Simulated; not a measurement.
**TiGe2: further runs on the relaxed cell**

The task, for TiGe2: see whether it has a gap, which orbitals make up the states near it and how charge is shared and measure the bulk modulus from energies at several volumes.

Program: an electronic-structure code. Level of theory: DFT r2SCAN, scalar-relativistic, plane waves, PAW. These are calculated values, not measurements.

2 further runs of the same task are left out: 1 that didn't finish, 1 set aside as unsound or not needed.

### Step 1. Starting point

The structure is orthorhombic, space group Fddd (No. 70). Conventional cell: a = 5.032 Å, b = 8.618 Å, c = 8.753 Å, α = 90.00°, β = 90.00°, γ = 90.00°. Ti (site symmetry 222) is surrounded by 10 Ge at 2.62 to 2.90 Å. Ge (site symmetry 2) is surrounded by 5 Ti at 2.62 to 2.90 Å and 5 Ge at 2.63 to 2.89 Å.

Structure file:

```
Ti Ge
1.0
     0.00000    4.37653    4.30906
     2.51618    0.00000    4.30906
     2.51618    4.37653    0.00000
Ti Ge
2 4
Direct
  0.00000 0.00000 0.00000
  0.25000 0.25000 0.25000
  0.66790 0.66790 0.33210
  0.33210 0.33210 0.66790
  0.58210 0.58210 0.91790
  0.91790 0.91790 0.58210
```

This cell was relaxed beforehand with the same method: volume 15.82 Å³/atom, gap on the mesh none (metal).

### Step 2. Bands, states and charges

Input file input.yaml:

```yaml
crystal:
  lattice:
    - [0.0, 4.3765261732, 4.3090560501]
    - [2.5161788824, 0.0, 4.3090560501]
    - [2.5161788824, 4.3765261732, 0.0]
  atoms:
    - { symbol: Ti, position: [0.0, 0.0, 0.0] }
    - { symbol: Ti, position: [0.25, 0.25, 0.25] }
    - { symbol: Ge, position: [0.6678956265, 0.6678956265, 0.3321043735] }
    - { symbol: Ge, position: [0.3321043735, 0.3321043735, 0.6678956265] }
    - { symbol: Ge, position: [0.5821043735, 0.5821043735, 0.9178956265] }
    - { symbol: Ge, position: [0.9178956265, 0.9178956265, 0.5821043735] }
basis:
  ecutwfc: 500
kpoints:
  mp_grid: { grid: [10, 10, 10] }
  band_path:
    path:
      - [[0.0, 0.0, 0.0], [-0.5, -0.5, 0.0], [0.0, -0.5, 0.5], [0.5, 0.0, 0.5], [0.0, 0.0, 0.0], [0.0, 0.41787799, 0.41787799]]
      - [[0.0, -0.41787799, 0.58212201], [0.0, -0.5, 0.5]]
      - [[-0.5, -0.5, 0.0], [-0.5, -0.25260802, 0.24739198]]
      - [[0.5, 0.25260802, 0.75260802], [0.5, 0.0, 0.5]]
    npoints: 14
hamiltonian:
  xc: r2scan
scf:
  occupations: { method: gaussian, width: 0.1 }
  n_extra_bands: 15
output:
  forces: true
  stress: true
  eigenvalues: true
  populations: true
  dos: { projected: true, de: 0.02, nscf_kmesh: { grid: [15, 15, 15] } }
  bader: true
  write_density: true
  write_potential: true
  elf: true
  volumetric_format: npy
```

On the command line:

```bash
> dft run input.yaml --threads 1 --pin off --max-ram 2560MiB --backend cpu --events-out ev --progress --plain --runs-dir out
```

Log:

```text
Warning: RAYON_NUM_THREADS=1 ignored (pool sized by the plan → 1); use --threads N
scf.n_extra_bands = 15 over 40 filled bands (N_el = 80.0): the run solves 55 bands
Engine: dft, x86_64-unknown-linux-gnu
Pseudopotentials: kind: paw
Pseudopotential: Ti, paw, valence charge 12, recommended cutoff 500 eV (meta_gga), Ti.paw
Pseudopotential: Ge, paw, valence charge 14, recommended cutoff 500 eV (meta_gga), Ge.paw
Functional definition: r2SCAN
  parameter k0 = 0.174
  parameter k1 = 0.065
  parameter a1 = 4.9479
  exchange = r2scan_x(k0 = k0, k1 = k1, a1 = a1)
  correlation = r2scan_c
Crystal: 6 atoms, lattice volume = 94.904 Å³
Basis set: ecut = 500 eV, 2397 PW (Γ), exchange–correlation on 180×160×160 points (64 copies of the dense FFT grid, shifted against one another)
Bands: 55, of which v1, the nominal top of the filled ones, is band 40 counted from 1 (39 counted from 0)
Symmetry: 8 space group operations
Space group: Fddd (ITA 70), of the structure as read, at distance tolerance 4.6e-5 Å
k-points: 171 of 1000
Non-local potential: Ti, projectors of the file, l = 0: 3, l = 1: 2, l = 2: 3, l = 3: 1
Non-local potential: Ge, projectors of the file, l = 0: 2, l = 1: 2, l = 2: 3, l = 3: 1
PAW form: soft (Blöchl's): semilocal exchange-correlation on the pseudo side does not see the compensation charge
PAW frozen core: Ti, regenerated for the run's functional (the file was generated under x = pbe(κ = 0.804, μ = 0.2195149727645171), c = pbe(β = 0.06672455060314922))
PAW frozen core: Ge, regenerated for the run's functional (the file was generated under x = pbe(κ = 0.804, μ = 0.2195149727645171), c = pbe(β = 0.06672455060314922))
PAW one-centre angular grid: Ti, 590 points (default); XC on 160 Gauss nodes
PAW one-centre angular grid: Ge, 590 points (default); XC on 160 Gauss nodes
Initial density: superposition of atomic densities (neutral atoms: chi_scale 0, normalization atom), corrected by the library's trained network
Initial wavefunctions: pseudopotential atomic-orbital guess
Functional: x = r2scan, c = r2scan; τ floored in thin density (d = 2e-4 eV/Å³)
SCF iter   1: F=—  HF=-22222.679155 eV  |F-HF|=—  |Δ(HF+E_count)|=         —  Δρ=1.48e-2  dr2=2.68e-1  dr2_τ=2.80e-2  ethr=1.77e-3  ⟨swp⟩=5.2  Hψ=36312  notcnv=0  defer=202
preconditioner: auto → Kerker (q_TF=auto, 2.652 Å⁻¹)  [metal: Δε(μ)=0.007 eV  Ē_g=21.594 eV  σ=0.100 eV  W_gap=0.04  n_scr=34 (ndim 8)  ℏωp=30.5 eV  f_vac=0.000  D(μ)=1.75/eV (n_scr^D=12)]
SCF iter   2: F=—  HF=-22222.756819 eV  |F-HF|=—  |Δ(HF+E_count)|=   7.77e-2  Δρ=3.76e-3  dr2=6.28e-3  dr2_τ=4.57e-3  ethr=3.35e-4  ⟨swp⟩=2.0  Hψ=18314  notcnv=0  defer=1281
SCF iter   3: F=—  HF=-22222.760176 eV  |F-HF|=—  |Δ(HF+E_count)|=   3.36e-3  Δρ=2.34e-3  dr2=2.23e-3  dr2_τ=2.20e-4  ethr=7.85e-6  ⟨swp⟩=2.0  Hψ=15836  notcnv=0  defer=1281
SCF iter   4: F=—  HF=-22222.762431 eV  |F-HF|=—  |Δ(HF+E_count)|=   2.25e-3  Δρ=2.74e-4  dr2=4.97e-5  dr2_τ=2.93e-6  ethr=2.79e-6  ⟨swp⟩=2.0  Hψ=15525  notcnv=0  defer=1281
SCF iter   5: F=—  HF=-22222.762530 eV  |F-HF|=—  |Δ(HF+E_count)|=   9.97e-5  Δρ=1.10e-4  dr2=1.14e-5  dr2_τ=2.12e-7  ethr=6.21e-8  ⟨swp⟩=2.0  Hψ=13610  notcnv=0  defer=1281
SCF iter   6: F=—  HF=-22222.762533 eV  |F-HF|=—  |Δ(HF+E_count)|=   2.86e-6  Δρ=5.00e-5  dr2=2.53e-6  dr2_τ=1.10e-7  ethr=1.43e-8  ⟨swp⟩=2.0  Hψ=13607  notcnv=0  defer=1281
SCF iter   7: F=—  HF=-22222.762534 eV  |F-HF|=—  |Δ(HF+E_count)|=   9.09e-7  Δρ=1.84e-5  dr2=6.02e-7  dr2_τ=1.39e-8  ethr=3.17e-9  ⟨swp⟩=3.0  Hψ=14760  notcnv=0  defer=1281
SCF iter   8: F=—  HF=-22222.762534 eV  |F-HF|=—  |Δ(HF+E_count)|=   5.23e-8  Δρ=9.19e-6  dr2=1.74e-7  dr2_τ=2.57e-9  ethr=7.53e-10  ⟨swp⟩=1.7  Hψ=8359  notcnv=0  defer=1281
SCF iter   9: F=-22222.762534 eV  HF=-22222.762534 eV  |F-HF|=2.04e-10  |Δ(HF+E_count)|=   8.23e-9  Δρ=1.01e-6  dr2=8.12e-10  dr2_τ=5.03e-11  ethr=1.25e-10  ⟨swp⟩=11.0  Hψ=51572  notcnv=0
SCF 1 converged in 9 iterations: F = -22222.762534 eV  dr2 = 8.12e-10
NSCF: frozen V_eff on 116 k-points
NSCF: frozen V_eff on 512 k-points
SCF converged after 9 iterations
Free energy (F): -22222.762534 eV
Harris-Foulkes:  -22222.762534 eV  (|F-HF|=2.04e-10)
Internal energy: -22222.753199 eV  (E = F + TS)
E sigma→0 (E₀):  -22222.757867 eV
Entropy (-TS):   -0.009335 eV (-1.556 meV/atom)
Fermi energy:    13.944725 eV
--- Per-component energies (eV) ---
  E_band       = -649.610887
  E_kinetic    = 995.967035
  E_local      = -9546.025357  (includes V_loc(G=0)·N_el)
  E_nonlocal   = 1693.097890
  E_hartree    = 4188.202353
  E_xc         = -467.362087
  E_vxc        = -545.235123  (∫ρ·V_xc dr)
  E_paw        = -10247.617688  (= ΣΔE_a)
  E_vpaw       = -1657.959999  (= ΣTr[D̂ρ^β])
  E_aug_tail   = 0.000250  (compensation charges beyond the density's cutoff)
  E_vtau       = 34.139300  (kinetic-family band-sum trace: ∫τ·v_τ [+ j·A + Jᵃ·Aᵃ] dr)
  E_ewald      = -8834.165618
  E_core_change = -4.849977  (= ΣΔE_core)
  E_smearing   = -0.009335  (= −TS)
  E_closure    = -0.000000  (closes the sum)
  Σ components = -22222.762534   (vs F -22222.762534, Δ=0.00e0)
--- Forces (eV/Å), atoms counted from 1 ---
  atom   1  Ti     0.00000000     0.00000000     0.00000000
  atom   2  Ti     0.00000000     0.00000000     0.00000000
  atom   3  Ge     0.00000000     0.00000000    -0.00486690
  atom   4  Ge     0.00000000     0.00000000     0.00486690
  atom   5  Ge     0.00000000     0.00000000     0.00486690
  atom   6  Ge     0.00000000     0.00000000    -0.00486690
  max |Σ_I F_I| component: 8.67e-19 eV/Å
--- Stress (GPa, compression-positive) ---
       -0.030708       0.000000       0.000000
        0.000000       0.016197       0.000000
        0.000000       0.000000      -0.016573
  P = ⅓ Tr σ = -0.0104 GPa (-0.104 kbar)
--- Band table (eV; the first three rows and the last of 171) ---
  k-point 0: bands = ["-45.2262", "-45.2084", "-20.5061", "-20.4896", "-20.4579", "-20.4457", "-20.4255", "-20.4042", "-11.2360", "-11.2109", "-11.1756", "-11.1584", "-11.1343", "-11.1268", "-11.1233", "-11.1122", "-11.1100", "-11.1039", "-11.0883", "-11.0664", "-11.0661", "-11.0567", "-11.0565", "-11.0553", "-11.0351", "-11.0338", "-11.0185", "-10.9776", "0.3812", "6.1684", "6.5665", "8.6080", "8.7345", "9.2470", "10.0623", "11.1270", "11.7091", "11.8896", "11.9947", "12.2622", "13.0223", "15.7682", "16.3759", "16.5930", "16.8788", "17.0858", "17.3477", "17.3938", "17.4046", "17.5393", "18.2279", "18.5363", "19.2304", "20.7584", "21.0504"]
  k-point 1: bands = ["-45.2258", "-45.2087", "-20.5056", "-20.4900", "-20.4590", "-20.4454", "-20.4252", "-20.4050", "-11.2362", "-11.2136", "-11.1745", "-11.1531", "-11.1440", "-11.1301", "-11.1195", "-11.1154", "-11.1085", "-11.1001", "-11.0895", "-11.0676", "-11.0638", "-11.0586", "-11.0559", "-11.0524", "-11.0346", "-11.0286", "-11.0199", "-10.9795", "0.4827", "6.0060", "6.4138", "7.9134", "9.1641", "9.5490", "10.1249", "11.2614", "11.3357", "11.7490", "12.3238", "12.6227", "13.0067", "15.6857", "16.3791", "16.5654", "16.7548", "16.7732", "17.0785", "17.4310", "17.6908", "18.0302", "18.5290", "18.6444", "19.2610", "20.8260", "21.4586"]
  k-point 2: bands = ["-45.2249", "-45.2096", "-20.5049", "-20.4902", "-20.4621", "-20.4444", "-20.4248", "-20.4065", "-11.2361", "-11.2178", "-11.1760", "-11.1561", "-11.1435", "-11.1398", "-11.1213", "-11.1129", "-11.1083", "-11.0955", "-11.0859", "-11.0681", "-11.0636", "-11.0577", "-11.0548", "-11.0467", "-11.0326", "-11.0242", "-11.0181", "-10.9845", "0.7821", "5.6588", "5.8667", "7.3900", "9.1691", "9.7831", "10.4681", "10.9266", "11.6855", "12.1512", "12.5638", "12.8335", "13.3380", "15.4232", "16.2521", "16.3468", "16.4927", "16.6738", "16.9129", "17.4803", "18.0346", "18.4242", "18.8889", "19.4487", "19.9762", "20.8604", "21.7142"]
  k-point 170: bands = ["-45.2172", "-45.2172", "-20.4806", "-20.4806", "-20.4680", "-20.4680", "-20.4182", "-20.4182", "-11.2262", "-11.2262", "-11.1613", "-11.1613", "-11.1613", "-11.1613", "-11.1226", "-11.1226", "-11.1115", "-11.1115", "-11.0688", "-11.0688", "-11.0562", "-11.0562", "-11.0394", "-11.0394", "-11.0298", "-11.0298", "-10.9980", "-10.9980", "2.3435", "2.3435", "7.3232", "7.3232", "9.0828", "9.0828", "11.3514", "11.3514", "11.4851", "11.4851", "13.0596", "13.0596", "15.1343", "15.1343", "16.5007", "16.5007", "16.8740", "16.8740", "16.9431", "16.9431", "18.2399", "18.2399", "19.0656", "19.0656", "20.3649", "20.3649", "20.8230"]
--- Löwdin populations: 6 sites ---
  site symbol       q [e]
     0     Ti     11.4474
     1     Ti     11.4474
     2     Ge     14.2082
     3     Ge     14.2082
     4     Ge     14.2082
     5     Ge     14.2082
  spilling = 0.003404 (of n_electrons = 80.000000)
--- Bader charges: 6 sites ---
  site symbol  charge [e]  shift [e]
     0     Ti      1.2691     0.0042
     1     Ti      1.2691     0.0042
     2     Ge     -0.6346     0.0021
     3     Ge     -0.6345     0.0021
     4     Ge     -0.6347     0.0021
     5     Ge     -0.6344     0.0021
  estimated error of the sums over rays = 7.8e-4 e
```

It took 4 min on 1 thread of Intel Xeon 6975P-C (Granite Rapids), shared host; peak memory 2.2 GiB.

Per atom:

```tsv
atom	Löwdin electrons	Bader charge (e)	Bader volume (Å³)
Ti1	11.45	+1.27	10.7
Ti2	11.45	+1.27	10.7
Ge3	14.21	-0.63	18.4
Ge4	14.21	-0.63	18.4
Ge5	14.21	-0.63	18.4
Ge6	14.21	-0.63	18.4
```

The Löwdin counts miss 0.27 of the 80 electrons, which the atomic orbitals do not span, so they are no charges.

From bands.tsv, the levels nearest the Fermi level at the path's corners, in eV from the Fermi level:

```tsv
point	band 37	band 38	band 39	band 40	band 41	band 42	band 43	band 44
Γ	-2.24	-2.06	-1.95	-1.68	-0.92	1.82	2.43	2.65
Y	-2.46	-2.46	-0.89	-0.89	1.19	1.19	2.56	2.56
T	-1.31	-1.31	-0.65	-0.65	1.05	1.05	1.98	1.98
Z	-1.82	-1.82	-0.99	-0.99	1.01	1.01	2.94	2.94
Γ	-2.24	-2.06	-1.95	-1.68	-0.92	1.82	2.43	2.65
Σ0	-1.46	-0.60	-0.12	0.08	0.91	1.07	1.62	2.26
U0	-1.46	-0.60	-0.12	0.08	0.91	1.07	1.62	2.26
T	-1.31	-1.31	-0.65	-0.65	1.05	1.05	1.98	1.98
Y	-2.46	-2.46	-0.89	-0.89	1.19	1.19	2.56	2.56
C0	-1.94	-1.94	-1.46	-1.46	1.02	1.02	1.88	1.88
A0	-1.94	-1.94	-1.46	-1.46	1.02	1.02	1.88	1.88
Z	-1.82	-1.82	-0.99	-0.99	1.01	1.01	2.94	2.94
```

Counts of states by energy window (eV from the Fermi level), total and by projection:

```csv
from,to,total,Ti 3d,Ge 4s,Ge 4p
-8,-7,1.44,0.13,0.88,0.35
-7,-6,0.75,0.08,0.47,0.17
-6,-5,0.99,0.09,0.09,0.70
-5,-4,2.20,0.28,0.21,1.54
-4,-3,2.31,0.38,0.26,1.52
-3,-2,3.24,0.85,0.23,2.03
-2,-1,4.27,2.04,0.15,1.93
-1,0,3.05,1.97,0.09,0.89
0,1,2.28,1.59,0.12,0.51
1,2,3.49,2.43,0.28,0.65
2,3,6.56,4.80,0.63,0.98
3,4,4.23,2.17,0.44,1.27
4,5,3.80,1.18,0.27,1.72
5,6,3.37,0.67,0.13,1.88
```

Below -8 eV lie 62 or so more states.

The maps below are laid out on this run's own conventional cell (a, b, c = 5.032, 8.618, 8.753 Å).

Density in a lattice plane of the grid's cell (edges 8.62 and 8.75 Å, at 0.000 of the third edge), which holds Ti and Ge.

Ten even steps from ' ' (0.11 e/Å³) to '@' (50.20 e/Å³):
```
..              ..              ..              
                                                
                                                
                                                
                                                
                                                
                                                
                                                
        ..              ..              ..      
      --@@--          ..::..          --@@--    
        ..              ..              ..      
                                                
                                                
                                                
                                                
                                                
                                                
                                                
..              ..              ..              
::..          --@@--          --@@--          ..
```
Columns run along the first of these edges and rows up along the second, over one cell in 24 and 20 even steps from the bottom left corner. Atoms in the plane (fractional): Ti at (0.00, 0.00), Ti at (0.50, 0.50), Ge at (0.33, 0.00), Ge at (0.83, 0.50), Ge at (0.17, 0.50), Ge at (0.67, 0.00).

ELF in the same plane.

Ten even steps from ' ' (0.00) to '@' (0.63):
```
%%@@++..**%%**::..--++++==++++::..::**%%**..++@@
==--..--**%%%%##******--::--******##%%%%**--..--
--==**##**++**##%%%%++::..::++%%%%##**++**##**==
####%%%%**--::==**##++--::--++##**==::--**%%%%##
****##%%**::..::**%%##******##%%**::..::**%%##**
::--++##**==::--**%%%%######%%%%**--::==**##++--
..::++%%%%##**++**##**==--==**##**++**##%%%%++::
::--******##%%%%**--..--==--..--**%%%%##******--
==++++--..::**%%**..++@@%%@@++..**%%**::..::++++
++++==      ++%%**..%%**  **%%..**%%++      ==++
==++++::..::**%%**..++@@%%@@++..**%%**::..--++++
::--******##%%%%**--..--==--..--**%%%%##******--
..::++%%%%##**++**##**==--==**##**++**##%%%%++::
::--++##**==::--**%%%%######%%%%**--::==**##++--
****##%%**::..::**%%##******##%%**::..::**%%##**
####%%%%**--::==**##++--::--++##**==::--**%%%%##
--==**##**++**##%%%%++::..::++%%%%##**++**##**==
==--..--**%%%%##******--::--******##%%%%**--..--
%%@@++..**%%**::..::++++==++++--..::**%%**..++@@
  **%%..**%%++      ==++++++==      ++%%**..%%**
```
Columns run along the first of these edges and rows up along the second, over one cell in 24 and 20 even steps from the bottom left corner. Atoms in the plane (fractional): Ti at (0.00, 0.00), Ti at (0.50, 0.50), Ge at (0.33, 0.00), Ge at (0.83, 0.50), Ge at (0.17, 0.50), Ge at (0.67, 0.00).

Both are smooth fields of the valence electrons: close to the nuclei they are not physical.

Outside the cores ELF peaks at 0.60 beside Ge, off the lines to its neighbours, 1.3 Å from Ge; 0.58 on the Ge–Ge line, 1.3 Å from Ge; 0.58 on the Ge–Ti line, 1.2 Å from Ge.

### Step 3. Changed: hubbard.sites [{species: Ti, l: d, u_eff: 3.0}], hubbard.double_counting fll

Input file input.yaml:

```yaml
crystal:
  lattice:
    - [0.0, 4.3765261732, 4.3090560501]
    - [2.5161788824, 0.0, 4.3090560501]
    - [2.5161788824, 4.3765261732, 0.0]
  atoms:
    - { symbol: Ti, position: [0.0, 0.0, 0.0] }
    - { symbol: Ti, position: [0.25, 0.25, 0.25] }
    - { symbol: Ge, position: [0.6678956265, 0.6678956265, 0.3321043735] }
    - { symbol: Ge, position: [0.3321043735, 0.3321043735, 0.6678956265] }
    - { symbol: Ge, position: [0.5821043735, 0.5821043735, 0.9178956265] }
    - { symbol: Ge, position: [0.9178956265, 0.9178956265, 0.5821043735] }
basis:
  ecutwfc: 500
kpoints:
  mp_grid: { grid: [10, 10, 10] }
hamiltonian:
  xc: r2scan
  hubbard: { sites: [{ species: Ti, l: d, u_eff: 3.0 }], double_counting: fll }
scf:
  occupations: { method: gaussian, width: 0.1 }
output:
  forces: true
  eigenvalues: true
  stress: true
```

On the command line:

```bash
> dft run input.yaml --threads 1 --pin off --max-ram 2560MiB --backend cpu --events-out ev --progress --plain --runs-dir out
```

Log (excerpt; [...] marks lines left out):

```text
Warning: RAYON_NUM_THREADS=1 ignored (pool sized by the plan → 1); use --threads N
Ti: projections on atomic orbitals take those of the free atom [Ne] 3s2 3p6 3d2 4s2, of charge +0.00 (hamiltonian.pseudopotentials.projection_atoms); the dataset's partial waves leave at most 4.1e-7 of an orbital's norm unspanned inside its sphere
[...]
  atom   3  Ge     0.00000000     0.00000000    -0.08072644
  atom   4  Ge     0.00000000     0.00000000     0.08072644
  atom   5  Ge     0.00000000     0.00000000     0.08072644
  atom   6  Ge     0.00000000     0.00000000    -0.08072644
[...]
--- Stress (GPa, compression-positive) ---
        2.693506       0.000000       0.000000
        0.000000       1.017822       0.000000
        0.000000       0.000000       3.161174
  P = ⅓ Tr σ = 2.2908 GPa (22.908 kbar)
--- Band table (eV; the first three rows and the last of 171) ---
[...]
Occupation matrices written to <dir>
```

Wall time 86 s (1 thread of Intel Xeon 6975P-C (Granite Rapids), shared host); peak memory 1.9 GiB.

```tsv
run	ending	energy change	pressure (GPa)	gap (eV)	force (eV/Å)	cycles	time
step 2	converged	0	0.0	0.00	0.00	9	4 min
variant	converged	+1.04 eV/atom (U changed: no physical gain or loss)	2.3	0.00	0.08	10	86 s
```

Changing the Hubbard U moves the energy by +1.04 eV/atom, and the pressure goes from 0.0 to 2.3 GPa and the largest force goes from 0.00 to 0.08 eV/Å. The U term adds an energy of its own, so the shift says nothing about which run is better.

[end of part 1 of 3]
